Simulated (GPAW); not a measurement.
## MoRu: single point with PBE

The system is MoRu.

```
CELL_PARAMETERS angstrom
2.77741 0.00000 0.00000
-1.38871 2.40531 0.00000
0.00000 0.00000 4.46371
ATOMIC_POSITIONS crystal
Ru 0.33815 0.65896 0.50709
Mo 0.66600 0.34211 0.99395
```

The cell comes from a database or a generator and needn't be the stable form of this composition.

The cell isn't the ideal one: atoms moved at random, drawn with an rms of 0.05 Å.

| Item | Value |
| --- | --- |
| Program | GPAW 26.7.0 |
| Task | single point |
| Functional | PBE |
| Potentials or basis | GPAW PAW data sets (gpaw-data 1.2.1) |
| Cutoff | 600 eV |
| Basis | pw |
| k mesh | 11 × 11 × 6 |
| Occupations | fermi-dirac, width 0.05 eV |
| Spin | no spin polarisation |

```
Pressure               : -2.6 GPa
Largest force          : 0.241 eV/Å
Band gap on the k mesh : none (metal or under the smearing width)
```

Forces on the atoms (eV/Å):
```
Ru  -0.084  0.098 -0.204
Mo   0.084 -0.098  0.204
```

Stress tensor (GPa, compression positive):
```
-1.45 -0.48  0.33
-0.48 -2.58 -0.35
 0.33 -0.35 -3.87
```

Levels at points of the mesh, in eV from the Fermi level:
| k point | band 12 | band 13 | band 14 | band 15 | band 16 | band 17 | band 18 | band 19 |
| --- | --- | --- | --- | --- | --- | --- | --- | --- |
| (0.00, 0.00, 0.00) | -1.76 | -1.35 | -0.54 | -0.44 | -0.17 | -0.10 | 1.67 | 2.74 |
| (0.00, 0.00, 0.50) | -1.98 | -1.94 | -1.30 | -1.27 | -1.18 | 1.21 | 1.34 | 2.66 |

Run time: 3.1 min on 1 thread of Arm Neoverse V2 (shared host), peak memory 0.37 GiB.
